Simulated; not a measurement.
# In3Pd2: one candidate structure

Where does In3Pd2 go from the start given, structure listed in a database for this formula (P-3m1, No. 164)?

Program: an electronic-structure code. Level of theory: DFT PBE, scalar-relativistic, plane waves, PAW. These are calculated values, not measurements.

### 1 The starting structure

Symmetry: P-3m1, No. 164, trigonal system. Conventional cell: a = 4.561 Å, b = 4.561 Å, c = 5.564 Å, α = 90.00°, β = 90.00°, γ = 120.00°. In (site symmetry -3m) has 6 Pd at 2.76 Å as nearest neighbours. In (site symmetry 3m) is surrounded by 5 Pd at 2.75 to 2.87 Å and 3 In at 3.09 Å. Pd (site symmetry 3m) is surrounded by 8 In at 2.75 to 2.87 Å and 3 Pd at 3.12 Å.

Structure file:

```xyz
5
Lattice="4.5612 0.0000 0.0000 -2.2806 3.9501 0.0000 0.0000 0.0000 5.5637" Properties=species:S:1:pos:R:3 pbc="T T T"
In    0.0000    0.0000    0.0000
In    0.0000    2.6334    3.5879
In    2.2806    1.3167    1.9758
Pd    0.0000    2.6334    0.8347
Pd    2.2806    1.3167    4.7290
```

### 2 Quick check of gap, pressure and forces

input.yaml

```yaml
crystal:
  lattice:
    - [4.5612204187, 0.0, 0.0]
    - [-2.2806102093, 3.9501327548, 0.0]
    - [0.0, 0.0, 5.56368455]
  atoms:
    - { symbol: In, position: [0.0, 0.0, 0.0] }
    - { symbol: In, position: [0.33333333, 0.66666667, 0.64488251] }
    - { symbol: In, position: [0.66666667, 0.33333333, 0.35511749] }
    - { symbol: Pd, position: [0.33333333, 0.66666667, 0.15001913] }
    - { symbol: Pd, position: [0.66666667, 0.33333333, 0.84998087] }
basis:
  ecutwfc: 420
kpoints:
  mp_grid: { grid: [6, 6, 4] }
hamiltonian:
  xc: pbe
scf:
  occupations: { method: gaussian, width: 0.1 }
  lower_state_search: "off"
output:
  forces: true
  stress: true
  eigenvalues: true
```

Started as:

```bash
dft run input.yaml --threads 1 --pin off --max-ram 2560MiB --backend cpu --events-out ev --progress --plain --runs-dir out
```

Log, shortened:

```text
[...]
SCF converged after 6 iterations
Free energy (F): -30741.572692 eV
[...]
E sigma→0 (E₀):  -30741.569202 eV
Entropy (-TS):   -0.006981 eV (-1.396 meV/atom)
Fermi energy:    14.236079 eV
[...]
--- Forces (eV/Å), atoms counted from 1 ---
  atom   1  In    -0.00000000     0.00000000     0.00000000
  atom   2  In    -0.00000000    -0.00000000     0.01493579
  atom   3  In     0.00000000     0.00000000    -0.01493579
  atom   4  Pd    -0.00000000    -0.00000000     0.00147213
  atom   5  Pd    -0.00000000     0.00000000    -0.00147213
[...]
--- Stress (GPa, compression-positive) ---
        3.839011      -0.000000       0.000000
       -0.000000       3.839011       0.000000
        0.000000       0.000000       1.537245
  P = ⅓ Tr σ = 3.0718 GPa (30.718 kbar)
--- Band table (eV; the first three rows and the last of 24) ---
[...]
```

It took 6.1 s on 1 thread of Arm Neoverse V2, shared host; peak memory 0.39 GiB.

From the probe: pressure 3.1 GPa, largest force 0.01 eV/Å, gap on this mesh none (metal). The gap decides the next run's mesh: 12×12×8 points.

### 3 Relaxing cell and atoms

Edit input.yaml of step 2 so:

```diff
@@ -14,3 +14,3 @@
 kpoints:
-  mp_grid: { grid: [6, 6, 4] }
+  mp_grid: { grid: [12, 12, 8] }
 hamiltonian:
@@ -19,3 +19,2 @@
   occupations: { method: gaussian, width: 0.1 }
-  lower_state_search: "off"
 output:
@@ -24 +23,6 @@
   eigenvalues: true
+relax:
+  adjacent_minimum: "off"
+  f_tol: 0.01
+  max_steps: 80
+  cell: { stress_tol: 0.05 }
```

Started as:

```bash
dft run input.yaml --threads 1 --pin off --max-ram 2560MiB --backend cpu --events-out ev --progress --plain --runs-dir out
```

Log:

```text
Warning: RAYON_NUM_THREADS=1 ignored (pool sized by the plan → 1); use --threads N
Engine: dft, aarch64-unknown-linux-gnu
Pseudopotentials: kind: paw
Pseudopotential: In, paw, valence charge 13, recommended cutoff 420 eV (normal), In.paw
Pseudopotential: Pd, paw, valence charge 18, recommended cutoff 420 eV (normal), Pd.paw
Functional definition: PBE
  parameter kappa = 0.804
  parameter beta = 0.06672455060314922
  exchange = pbe_x(kappa = kappa, mu = beta*pi^2/3)
  correlation = pbe_c(beta = beta)
Crystal: 5 atoms, lattice volume = 100.243 Å³
Basis set: ecut = 420 eV, 1945 PW (Γ), exchange–correlation on 64×64×80 points (8 copies of the dense FFT grid, shifted against one another)
Bands: 45, of which v1, the nominal top of the filled ones, is band 38 counted from 1 (37 counted from 0)
Symmetry: 12 space group operations
Space group: P-3m1 (ITA 164), of the structure as read, at distance tolerance 4.6e-5 Å
k-points: 131 of 1152
Non-local potential: In, projectors of the file, l = 0: 2, l = 1: 2, l = 2: 2, l = 3: 2
Non-local potential: Pd, projectors of the file, l = 0: 2, l = 1: 2, l = 2: 2, l = 3: 1
PAW form: soft (Blöchl's): semilocal exchange-correlation on the pseudo side does not see the compensation charge
PAW one-centre angular grid: In, 590 points (default); XC on 64 Gauss nodes
PAW one-centre angular grid: Pd, 590 points (default); XC on 64 Gauss nodes
Initial density: superposition of atomic densities (neutral atoms: chi_scale 0, normalization atom), corrected by the library's trained network
Initial wavefunctions: pseudopotential atomic-orbital guess
Functional: x = pbe(κ = 0.804, μ = 0.2195149727645171), c = pbe(β = 0.06672455060314922)
SCF iter   1: F=—  HF=-30741.536183 eV  |F-HF|=—  |Δ(HF+E_count)|=         —  Δρ=1.84e-3  dr2=2.07e-3  ethr=1.77e-3  ⟨swp⟩=6.2  Hψ=22305  notcnv=0  defer=14
preconditioner: auto → LDOS  [metal: Δε(μ)=0.029 eV  Ē_g=13.188 eV  σ=0.100 eV  W_gap=0.16  n_scr=22 (ndim 8)  ℏωp=28.5 eV  f_vac=0.028  D(μ)=1.51/eV (n_scr^D=8)  β→1.0]
SCF iter   2: F=—  HF=-30741.537457 eV  |F-HF|=—  |Δ(HF+E_count)|=   1.27e-3  Δρ=7.86e-4  dr2=5.86e-4  ethr=2.76e-6  ⟨swp⟩=2.0  Hψ=11598  notcnv=0  defer=24
SCF iter   3: F=—  HF=-30741.537278 eV  |F-HF|=—  |Δ(HF+E_count)|=   1.79e-4  Δρ=3.08e-4  dr2=1.03e-4  ethr=7.81e-7  ⟨swp⟩=2.0  Hψ=9436  notcnv=0  defer=24
SCF iter   4: F=—  HF=-30741.537253 eV  |F-HF|=—  |Δ(HF+E_count)|=   2.45e-5  Δρ=6.90e-5  dr2=3.56e-6  ethr=1.37e-7  ⟨swp⟩=2.0  Hψ=9431  notcnv=0  defer=24
SCF iter   5: F=—  HF=-30741.537270 eV  |F-HF|=—  |Δ(HF+E_count)|=   1.71e-5  Δρ=1.63e-5  dr2=2.31e-7  ethr=4.74e-9  ⟨swp⟩=2.0  Hψ=9440  notcnv=0  defer=24
SCF iter   6: F=-30741.537271 eV  HF=-30741.537271 eV  |F-HF|=9.84e-9  |Δ(HF+E_count)|=   5.14e-8  Δρ=3.41e-6  dr2=1.08e-8  ethr=1.33e-10  ⟨swp⟩=8.3  Hψ=24180  notcnv=0
SCF 1 converged in 6 iterations: F = -30741.537271 eV  dr2 = 1.08e-8
relax step   1: F+E_penalty+E_count = -30741.53727054 eV  Δ(F+E_penalty+E_count) = +0.000e0 eV  max|allowed force component| = 3.618e-2 eV/Å  Δτ_max = 0.0000 Å  P = +2.995 GPa  Ω = 100.243 Å³  (6 SCF iters, dr2 threshold 1.00e-7 eV, accepted)
Crystal: 5 atoms, lattice volume = 107.068 Å³
Basis set: ecut = 420 eV, 2125 PW (Γ), exchange–correlation on 64×64×80 points (8 copies of the dense FFT grid, shifted against one another)
Initial density: handed on by an earlier stage of this run
Initial wavefunctions: those handed on with the density
iter 1 solved again at ethr=2.43e-4 eV; its pass at ethr=3.10e-3 eV (dr2=1.82e-1 eV) is discarded
SCF iter   1: F=—  HF=-30741.563157 eV  |F-HF|=—  |Δ(HF+E_count)|=         —  Δρ=9.78e-3  dr2=1.86e-1  ethr=2.43e-4  ⟨swp⟩=1.1  Hψ=27422  notcnv=0
preconditioner: auto → LDOS  [metal: Δε(μ)=0.015 eV  Ē_g=12.827 eV  σ=0.100 eV  W_gap=0.09  n_scr=22 (ndim 8)  ℏωp=27.6 eV  f_vac=0.034  D(μ)=1.73/eV (n_scr^D=8)  β→1.0]
SCF iter   2: F=—  HF=-30741.550944 eV  |F-HF|=—  |Δ(HF+E_count)|=   1.22e-2  Δρ=9.94e-3  dr2=1.16e-1  ethr=2.43e-4  ⟨swp⟩=2.1  Hψ=8616  notcnv=0  defer=2
SCF iter   3: F=—  HF=-30741.530355 eV  |F-HF|=—  |Δ(HF+E_count)|=   2.06e-2  Δρ=1.45e-3  dr2=2.96e-3  ethr=1.54e-4  ⟨swp⟩=2.0  Hψ=8951  notcnv=0  defer=84
SCF iter   4: F=—  HF=-30741.529856 eV  |F-HF|=—  |Δ(HF+E_count)|=   4.99e-4  Δρ=1.83e-4  dr2=4.37e-5  ethr=3.95e-6  ⟨swp⟩=2.0  Hψ=6959  notcnv=0  defer=86
SCF iter   5: F=—  HF=-30741.529873 eV  |F-HF|=—  |Δ(HF+E_count)|=   1.69e-5  Δρ=5.51e-5  dr2=3.06e-6  ethr=5.83e-8  ⟨swp⟩=2.0  Hψ=9433  notcnv=0  defer=86
SCF iter   6: F=-30741.529873 eV  HF=-30741.529873 eV  |F-HF|=2.62e-8  |Δ(HF+E_count)|=   6.62e-7  Δρ=1.43e-5  dr2=1.85e-7  ethr=6.67e-10  ⟨swp⟩=8.2  Hψ=25479  notcnv=0
SCF 2 converged in 6 iterations: F = -30741.529873 eV  dr2 = 1.85e-7
relax step   2: F+E_penalty+E_count = -30741.52987341 eV  Δ(F+E_penalty+E_count) = +7.397e-3 eV  max|allowed force component| = 7.045e-2 eV/Å  Δτ_max = 0.0034 Å  P = -2.802 GPa  Ω = 107.068 Å³  energy of the carried Pulay correction = -2.811e-3 eV  (6 SCF iters, dr2 threshold 5.00e-7 eV, rejected (line search))
Crystal: 5 atoms, lattice volume = 103.472 Å³
Basis set: ecut = 420 eV, 2029 PW (Γ), exchange–correlation on 64×64×80 points (8 copies of the dense FFT grid, shifted against one another)
iter 1 solved again at ethr=6.58e-5 eV; its pass at ethr=3.10e-3 eV (dr2=4.94e-2 eV) is discarded
SCF iter   1: F=—  HF=-30741.573547 eV  |F-HF|=—  |Δ(HF+E_count)|=         —  Δρ=5.18e-3  dr2=4.97e-2  ethr=6.58e-5  ⟨swp⟩=1.0  Hψ=29943  notcnv=0
preconditioner: auto → LDOS  [metal: Δε(μ)=0.004 eV  Ē_g=12.996 eV  σ=0.100 eV  W_gap=0.02  n_scr=22 (ndim 8)  ℏωp=28.0 eV  f_vac=0.030  D(μ)=1.68/eV (n_scr^D=8)  β→1.0]
SCF iter   2: F=—  HF=-30741.570055 eV  |F-HF|=—  |Δ(HF+E_count)|=   3.49e-3  Δρ=4.91e-3  dr2=2.68e-2  ethr=6.58e-5  ⟨swp⟩=2.0  Hψ=8175  notcnv=0
SCF iter   3: F=—  HF=-30741.564970 eV  |F-HF|=—  |Δ(HF+E_count)|=   5.08e-3  Δρ=6.97e-4  dr2=6.03e-4  ethr=3.57e-5  ⟨swp⟩=2.0  Hψ=7682  notcnv=0
SCF iter   4: F=—  HF=-30741.564867 eV  |F-HF|=—  |Δ(HF+E_count)|=   1.03e-4  Δρ=8.78e-5  dr2=9.07e-6  ethr=8.04e-7  ⟨swp⟩=2.0  Hψ=7769  notcnv=0
SCF iter   5: F=—  HF=-30741.564880 eV  |F-HF|=—  |Δ(HF+E_count)|=   1.28e-5  Δρ=2.75e-5  dr2=7.40e-7  ethr=1.21e-8  ⟨swp⟩=2.0  Hψ=9459  notcnv=0
SCF iter   6: F=—  HF=-30741.564881 eV  |F-HF|=—  |Δ(HF+E_count)|=   1.38e-6  Δρ=7.36e-6  dr2=4.18e-8  ethr=9.87e-10  ⟨swp⟩=2.2  Hψ=8903  notcnv=0
SCF iter   7: F=—  HF=-30741.564881 eV  |F-HF|=—  |Δ(HF+E_count)|=   1.04e-8  Δρ=1.65e-6  dr2=1.73e-9  ethr=5.58e-11  ⟨swp⟩=2.0  Hψ=9401  notcnv=0
SCF iter   8: F=—  HF=-30741.564881 eV  |F-HF|=—  |Δ(HF+E_count)|=   2.35e-9  Δρ=3.82e-7  dr2=1.23e-10  ethr=2.31e-12  ⟨swp⟩=2.3  Hψ=8519  notcnv=0
SCF iter   9: F=-30741.564881 eV  HF=-30741.564881 eV  |F-HF|=1.09e-11  |Δ(HF+E_count)|=  1.71e-10  Δρ=4.32e-8  dr2=3.01e-12  ethr=1.00e-12  ⟨swp⟩=7.3  Hψ=22381  notcnv=0
SCF 3 converged in 9 iterations: F = -30741.564881 eV  dr2 = 3.01e-12
relax step   3: F+E_penalty+E_count = -30741.56488143 eV  Δ(F+E_penalty+E_count) = -2.761e-2 eV  max|allowed force component| = 1.866e-2 eV/Å  Δτ_max = 0.0061 Å  P = -0.069 GPa  Ω = 103.472 Å³  energy of the carried Pulay correction = -1.353e-3 eV  (9 SCF iters, accepted)
Crystal: 5 atoms, lattice volume = 103.437 Å³
iter 1 solved again at ethr=8.80e-8 eV; its pass at ethr=3.10e-3 eV (dr2=6.60e-5 eV) is discarded
SCF iter   1: F=—  HF=-30741.564997 eV  |F-HF|=—  |Δ(HF+E_count)|=         —  Δρ=2.56e-4  dr2=5.50e-5  ethr=8.80e-8  ⟨swp⟩=2.1  Hψ=25204  notcnv=0
preconditioner: auto → LDOS  [metal: Δε(μ)=0.025 eV  Ē_g=13.003 eV  σ=0.100 eV  W_gap=0.14  n_scr=22 (ndim 8)  ℏωp=28.0 eV  f_vac=0.030  D(μ)=1.64/eV (n_scr^D=8)  β→1.0]
SCF iter   2: F=—  HF=-30741.565013 eV  |F-HF|=—  |Δ(HF+E_count)|=   1.62e-5  Δρ=1.82e-4  dr2=5.16e-5  ethr=7.33e-8  ⟨swp⟩=2.0  Hψ=10540  notcnv=0
SCF iter   3: F=—  HF=-30741.564998 eV  |F-HF|=—  |Δ(HF+E_count)|=   1.51e-5  Δρ=2.43e-5  dr2=5.49e-7  ethr=6.88e-8  ⟨swp⟩=2.0  Hψ=7775  notcnv=0
SCF iter   4: F=—  HF=-30741.564998 eV  |F-HF|=—  |Δ(HF+E_count)|=   5.02e-8  Δρ=8.02e-6  dr2=8.20e-8  ethr=9.24e-11  ⟨swp⟩=6.2  Hψ=25382  notcnv=0
SCF iter   5: F=-30741.564998 eV  HF=-30741.564998 eV  |F-HF|=9.09e-11  |Δ(HF+E_count)|=   2.43e-8  Δρ=1.74e-6  dr2=2.49e-9  ethr=9.24e-11  ⟨swp⟩=4.0  Hψ=18159  notcnv=0
SCF 4 converged in 5 iterations: F = -30741.564998 eV  dr2 = 2.49e-9
relax step   4: F+E_penalty+E_count = -30741.56499821 eV  Δ(F+E_penalty+E_count) = -1.168e-4 eV  max|allowed force component| = 8.407e-3 eV/Å  Δτ_max = 0.0021 Å  P = -0.016 GPa  Ω = 103.437 Å³  energy of the carried Pulay correction = -1.339e-3 eV  (5 SCF iters, dr2 threshold 6.93e-8 eV, accepted)
Initial wavefunctions: pseudopotential atomic-orbital guess (no wavefunctions were taken with the density)
iter 1 solved again at ethr=4.26e-8 eV; its pass at ethr=3.10e-3 eV (dr2=3.19e-5 eV) is discarded
SCF iter   1: F=—  HF=-30741.565999 eV  |F-HF|=—  |Δ(HF+E_count)|=         —  Δρ=1.62e-4  dr2=1.30e-6  ethr=4.26e-8  ⟨swp⟩=3.0  Hψ=38249  notcnv=0
SCF iter   2: F=—  HF=-30741.566223 eV  |F-HF|=—  |Δ(HF+E_count)|=   2.24e-4  Δρ=2.74e-5  dr2=5.07e-7  ethr=1.73e-9  ⟨swp⟩=2.0  Hψ=10564  notcnv=0
SCF iter   3: F=—  HF=-30741.566223 eV  |F-HF|=—  |Δ(HF+E_count)|=   3.48e-7  Δρ=1.10e-5  dr2=8.91e-8  ethr=6.76e-10  ⟨swp⟩=2.0  Hψ=10335  notcnv=0
SCF iter   4: F=—  HF=-30741.566223 eV  |F-HF|=—  |Δ(HF+E_count)|=   1.17e-7  Δρ=2.28e-6  dr2=3.71e-9  ethr=1.19e-10  ⟨swp⟩=2.0  Hψ=9568  notcnv=0
SCF iter   5: F=—  HF=-30741.566223 eV  |F-HF|=—  |Δ(HF+E_count)|=   7.00e-9  Δρ=5.38e-7  dr2=2.92e-10  ethr=4.95e-12  ⟨swp⟩=2.0  Hψ=9537  notcnv=0
SCF iter   6: F=-30741.566223 eV  HF=-30741.566223 eV  |F-HF|=7.28e-12  |Δ(HF+E_count)|=  3.71e-10  Δρ=6.43e-8  dr2=7.89e-12  ethr=1.00e-12  ⟨swp⟩=4.9  Hψ=20849  notcnv=0
SCF 5 converged in 6 iterations: F = -30741.566223 eV  dr2 = 7.89e-12
relax step   5: F+E_penalty+E_count = -30741.56622316 eV  Δ(F+E_penalty+E_count) = -1.225e-3 eV  max|allowed force component| = 8.227e-3 eV/Å  Δτ_max = 0.0000 Å  P = -0.027 GPa  Ω = 103.437 Å³  stress off target by 3.94e-2 GPa  SCF on the basis re-selected at this cell (its energy is not comparable with the rows above)  (6 SCF iters)
basis re-selected at this cell: Δ(F+E_penalty+E_count) = -1.225e-3 eV, ΔP = -0.011 GPa vs the last step (what re-selecting the basis moved, of the pressure what is left beyond the Pulay correction that the steps carried, after the strain that the cell walked since its last selection, with what the two solves' SCF thresholds leave and, on support functions, any second-order correction that the steps lacked; it is no measure of the basis error at this ecutwfc). This SCF's stress stands 3.94e-2 GPa from its target on what of the cell is left free (relax.cell.stress_tol is 5.00e-2 GPa) and its largest allowed force component is 8.23e-3 eV/Å (relax.f_tol is 1.00e-2 eV/Å): within both
SCF converged after 6 iterations
Free energy (F): -30741.566223 eV
Harris-Foulkes:  -30741.566223 eV  (|F-HF|=7.28e-12)
Internal energy: -30741.558020 eV  (E = F + TS)
E sigma→0 (E₀):  -30741.562122 eV
Entropy (-TS):   -0.008203 eV (-1.641 meV/atom)
Fermi energy:    13.576104 eV
--- Per-component energies (eV) ---
  E_band       = -461.882634
  E_kinetic    = 1759.211583
  E_local      = -8188.171832  (includes V_loc(G=0)·N_el)
  E_nonlocal   = 1535.078894
  E_hartree    = 3363.529525
  E_xc         = -984.462123
  E_vxc        = -723.000557  (∫ρ·V_xc dr)
  E_paw        = -19967.069791  (= ΣΔE_a)
  E_vpaw       = -1572.060407  (= ΣTr[D̂ρ^β])
  E_aug_tail   = 0.000495  (compensation charges beyond the density's cutoff)
  E_ewald      = -8259.674773
  E_smearing   = -0.008203  (= −TS)
  E_closure    = -0.000000  (closes the sum)
  Σ components = -30741.566223   (vs F -30741.566223, Δ=0.00e0)
--- Forces (eV/Å), atoms counted from 1 ---
  atom   1  In    -0.00000000     0.00000000     0.00000000
  atom   2  In    -0.00000000    -0.00000000    -0.00822692
  atom   3  In     0.00000000     0.00000000     0.00822692
  atom   4  Pd     0.00000000     0.00000000    -0.00510344
  atom   5  Pd    -0.00000000    -0.00000000     0.00510344
  max |Σ_I F_I| component: 9.25e-18 eV/Å
--- Stress (GPa, compression-positive) ---
       -0.039378      -0.000000       0.000000
       -0.000000      -0.039378       0.000000
        0.000000       0.000000      -0.002994
  P = ⅓ Tr σ = -0.0273 GPa (-0.273 kbar)
--- Band table (eV; the first three rows and the last of 131) ---
  k-point 0: bands = ["-71.0184", "-71.0142", "-36.7844", "-36.7692", "-36.7692", "-36.7679", "-36.7462", "-36.7462", "-1.2435", "-1.2435", "-1.0648", "-1.0418", "-1.0238", "-1.0238", "-1.0231", "-1.0231", "-0.8678", "-0.8678", "-0.8078", "-0.7705", "-0.7705", "-0.7174", "-0.7174", "4.1557", "8.0075", "8.3787", "9.4264", "9.4264", "10.0796", "10.0796", "10.7465", "10.7465", "11.2886", "11.2886", "12.0796", "12.1741", "15.1605", "15.1605", "15.9068", "15.9327", "16.9115", "16.9115", "18.6314", "18.7267", "18.7267"]
  k-point 1: bands = ["-71.0184", "-71.0142", "-36.7844", "-36.7692", "-36.7692", "-36.7679", "-36.7462", "-36.7462", "-1.2338", "-1.2338", "-1.0787", "-1.0513", "-1.0513", "-1.0165", "-0.9923", "-0.9923", "-0.8962", "-0.8962", "-0.8077", "-0.7810", "-0.7810", "-0.6900", "-0.6900", "4.2362", "7.5452", "8.7012", "9.3980", "9.3980", "10.0611", "10.0611", "10.7818", "10.7818", "11.2864", "11.2864", "11.4344", "13.0126", "15.2602", "15.2602", "15.5826", "16.2720", "16.9603", "16.9603", "18.4174", "18.5818", "18.5818"]
  k-point 2: bands = ["-71.0184", "-71.0142", "-36.7845", "-36.7692", "-36.7692", "-36.7681", "-36.7462", "-36.7462", "-1.2053", "-1.2053", "-1.0902", "-1.0731", "-1.0731", "-0.9761", "-0.9621", "-0.9621", "-0.9575", "-0.9575", "-0.8091", "-0.7935", "-0.7935", "-0.6494", "-0.6494", "4.4749", "6.8533", "9.0206", "9.3338", "9.3338", "10.0172", "10.0172", "10.8718", "10.8718", "10.9800", "11.2711", "11.2711", "13.8283", "15.4811", "15.5362", "15.5362", "16.6496", "17.1032", "17.1032", "17.9521", "18.2212", "18.2212"]
  k-point 130: bands = ["-71.0163", "-71.0163", "-36.7831", "-36.7831", "-36.7728", "-36.7512", "-36.7512", "-36.7431", "-1.0997", "-1.0720", "-1.0720", "-1.0240", "-1.0240", "-1.0192", "-0.9570", "-0.9570", "-0.9500", "-0.8637", "-0.8543", "-0.8543", "-0.8199", "-0.8199", "-0.7460", "7.4894", "7.9269", "7.9269", "9.0189", "9.0189", "9.4590", "10.1157", "10.1157", "10.1439", "10.8572", "11.1161", "11.1161", "11.5149", "11.7361", "11.7361", "13.2392", "18.9695", "19.2684", "19.2684", "20.2514", "20.4243", "20.4243"]
--- Relaxed structure (4 steps of the walk, 3 accepted, 1 SCFs on fresh bases) ---
  F+E_penalty+E_count = -30741.56622316 eV   max|allowed force component| = 8.227e-3 eV/Å   (the final SCF, on the basis selected at the relaxed cell)
  cell:  # Å, volume = 103.4365 Å³
    - [4.6179324590914135, -2.922645529728787e-11, 2.52140067920579e-34]
    - [-2.308966229520396, 3.99924682254852, 9.228967017362969e-35]
    - [3.0755536272549893e-34, 3.0755536272549893e-34, 5.600775745697843]
  atoms:
    - { symbol: In, position: [-1.1498825293831056e-36, 1.218902036908345e-36, -3.117940027668907e-20] }
    - { symbol: In, position: [0.33333333333333326, 0.6666666666666666, 0.6444991507101694] }
    - { symbol: In, position: [0.6666666666666665, 0.33333333333333337, 0.35550084928983045] }
    - { symbol: Pd, position: [0.33333333333333326, 0.6666666666666666, 0.14854052358904507] }
    - { symbol: Pd, position: [0.6666666666666665, 0.33333333333333337, 0.851459476410955] }
```

Run time: 3.2 min. Hardware: 1 thread of Arm Neoverse V2, shared host; peak memory 0.67 GiB.

Step by step:

```
step  energy from step 1 (eV/cell)  largest force component (eV/Å)  pressure (GPa)  volume (Å³)
   1                        0.0000                          0.0362            3.00       100.24
   2                        0.0074                          0.0705           -2.80       107.07
   3                       -0.0276                          0.0187           -0.07       103.47
   4                       -0.0277                          0.0084           -0.02       103.44
   5                       -0.0290                          0.0082           -0.03       103.44
```

Step 1 is the start. Step 5 repeats the geometry before it on a plane-wave basis chosen anew for that cell, so its energy need not be comparable with the rows above. Step 2 was tried and not accepted.

|  | before | after | change |
| --- | --- | --- | --- |
| a (Å) | 4.561 | 4.618 | +1.2 % |
| b (Å) | 4.561 | 4.618 | +1.2 % |
| c (Å) | 5.564 | 5.601 | +0.7 % |
| volume (Å³/atom) | 20.05 | 20.69 | +3.2 % |
| shortest distance (Å) | 2.753 | 2.778 | +0.9 % |
| space group (0.01 Å) | P-3m1 | P-3m1 | same |

The run keeps the 12 symmetry operations of the start, so it could not have lowered the symmetry.

[end of part 1 of 2]
